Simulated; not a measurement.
# F3HNV: a short trajectory

What does F3HNV do in its first 50 fs with a Langevin thermostat, with the temperature set to 1000 K?

Method: PBE/def2-SVP; program: unnamed code, Gaussian basis.

## 1. Structure used throughout

The structure was relaxed beforehand with PBE0-D4 in a triple-zeta def2 set.

SMILES `[NH]=[V]([F])([F])[F]`, 6 atoms, charge 0, spin multiplicity 1.

Atoms are counted from 1 here; the program's logs count them from 0.

Bond lengths: N1–V2 1.591 Å, N1–H6 1.012 Å, V2–F3 1.724 Å, V2–F4 1.724 Å, V2–F5 1.724 Å. Angles: V2–N1–H6 179.9°, N1–V2–F3 108.2°, N1–V2–F4 108.2°, N1–V2–F5 108.2°, F3–V2–F4 110.7°, F3–V2–F5 110.7°, F4–V2–F5 110.7°.

## 2. The run

The input, in.yaml:

```yaml
crystal:
  periodic: [false, false, false]
  atoms:
    - {symbol: N, position_ang: [-0.589906, 0.677759, 0.712229]}
    - {symbol: V, position_ang: [0.228095, -0.265779, -0.274022]}
    - {symbol: F, position_ang: [0.917536, -1.544881, 0.652886]}
    - {symbol: F, position_ang: [-0.864221, -0.887555, -1.453333]}
    - {symbol: F, position_ang: [1.460889, 0.677886, -1.022520]}
    - {symbol: H, position_ang: [-1.110494, 1.278570, 1.338659]}
basis:
  gaussian: {orbitals: def2-SVP}
hamiltonian: {xc: {name: PBE}}
md: {timestep: 1 fs, n_steps: 50, ensemble: nvt_langevin, temperature: 1000, initial_velocities: maxwell_boltzmann, friction: 0.01, seed: 192}
```

On the command line:

```bash
dft run in.yaml --threads 4 --pin off --events-out ev --progress --plain --max-ram 10444MiB
```

The log of the run (excerpt; [...] marks lines left out):

```text
Functional definition: PBE
  name "PBE"
  cite "Perdew, Burke & Ernzerhof, Phys. Rev. Lett. 77, 3865 (1996) doi:10.1103/PhysRevLett.77.3865"
  parent pbe
[...]
1056 factors; their error is unknown
[...]
mean field -35323.77702471 eV, -1298.1248623420 hartree, gradient 3.6e-5 eV, S^2 0.000000; 0 other end points of the search recorded, 0 dependent functions left out
[...]
reference -35323.77712212 eV, -1298.1248659216 hartree; 29, 29 occupied and 63, 63 virtual orbitals, 1056 factors
md step     0: t =     0.00 fs  T =   833.3 K  F+E_penalty+E_count = -35323.77702471 eV  E_kin = 0.646300 eV  (29 SCF iters)
[...]
md step    12: t =    12.00 fs  T =   307.2 K  F+E_penalty+E_count = -35323.30151106 eV  E_kin = 0.238233 eV  (33 SCF iters)
[...]
md step    24: t =    24.00 fs  T =   382.7 K  F+E_penalty+E_count = -35323.24717145 eV  E_kin = 0.296782 eV  (34 SCF iters)
[...]
md step    36: t =    36.00 fs  T =   909.0 K  F+E_penalty+E_count = -35323.54789508 eV  E_kin = 0.704949 eV  (33 SCF iters)
[...]
md step    48: t =    48.00 fs  T =   517.8 K  F+E_penalty+E_count = -35323.20962968 eV  E_kin = 0.401577 eV  (33 SCF iters)
[...]
md step    49: t =    49.00 fs  T =   825.7 K  F+E_penalty+E_count = -35323.44417191 eV  E_kin = 0.640396 eV  (33 SCF iters)
[...]
md step    50: t =    50.00 fs  T =   883.5 K  F+E_penalty+E_count = -35323.52714931 eV  E_kin = 0.685220 eV  (23 SCF iters)
Total energy: -35323.52724610 eV, -1298.1156831475 hartree
Atom 0 at    -0.719134     0.664236     0.859262 Å, force     0.261205     0.502551    -0.745334 eV/Å
Atom 1 at     0.244956    -0.207962    -0.165690 Å, force    -0.255834    -0.748374     2.422437 eV/Å
Atom 2 at     1.066279    -1.474136     0.703659 Å, force    -0.239495     0.415825     0.079256 eV/Å
Atom 3 at    -0.697014    -1.027853    -1.284804 Å, force    -1.143085    -0.565918    -1.034007 eV/Å
Atom 4 at     1.433292     0.593433    -1.055186 Å, force     0.767322     1.198767    -0.506667 eV/Å
Atom 5 at    -1.341015     1.439456     1.213940 Å, force     0.609887    -0.802851    -0.215686 eV/Å
Dipole moment:    -0.254988     0.385809     0.110011 e Å
```

It took 46 s on 4 threads of Arm Neoverse V2, shared host.

## 3. Frames and traces

One row in 4; energies are counted from the first frame:

| time (fs) | T (K) | potential (meV) | N1–H6 (Å) |
| --- | --- | --- | --- |
| 0.0 | 833 | 0.0 | 1.012 |
| 4.0 | 364 | 364.6 | 1.172 |
| 8.0 | 292 | 470.0 | 0.908 |
| 12.0 | 307 | 475.5 | 1.183 |
| 16.0 | 615 | 196.6 | 0.986 |
| 20.0 | 521 | 250.7 | 1.066 |
| 24.0 | 383 | 529.9 | 1.157 |
| 28.0 | 291 | 622.9 | 0.924 |
| 32.0 | 409 | 617.6 | 1.195 |
| 36.0 | 909 | 229.1 | 1.031 |
| 40.0 | 990 | 267.5 | 1.044 |
| 44.0 | 557 | 675.8 | 1.199 |
| 48.0 | 518 | 567.4 | 0.914 |

Positions (Å) and forces (eV/Å) at 50.0 fs:

```xyz
6

N    -0.719    0.664    0.859    0.261    0.503   -0.745
V     0.245   -0.208   -0.166   -0.256   -0.748    2.422
F     1.066   -1.474    0.704   -0.239    0.416    0.079
F    -0.697   -1.028   -1.285   -1.143   -0.566   -1.034
F     1.433    0.593   -1.055    0.767    1.199   -0.507
H    -1.341    1.439    1.214    0.610   -0.803   -0.216
```

## 4. Results

| quantity | value |
| --- | --- |
| length | 50 steps of 1.0 fs |
| temperature, first and last frame | 833, 884 K |
| temperature, second half | mean 639 K, from 291 to 1044 K |
| swing of the potential | 808 meV |
| range of N1–H6 | 0.891 to 1.225 Å |

From 833 K at the start the temperature swings between 200 and 1044 K: with 6 atoms it has no steady value yet; starting near a minimum, about half of the kinetic energy flows into the potential. The first value differs from the one set because the log counts other degrees of freedom than the draw of velocities did. N1–H6 swings most, by 0.33 Å; no bond breaks. A run of 50 fs gives no averages.
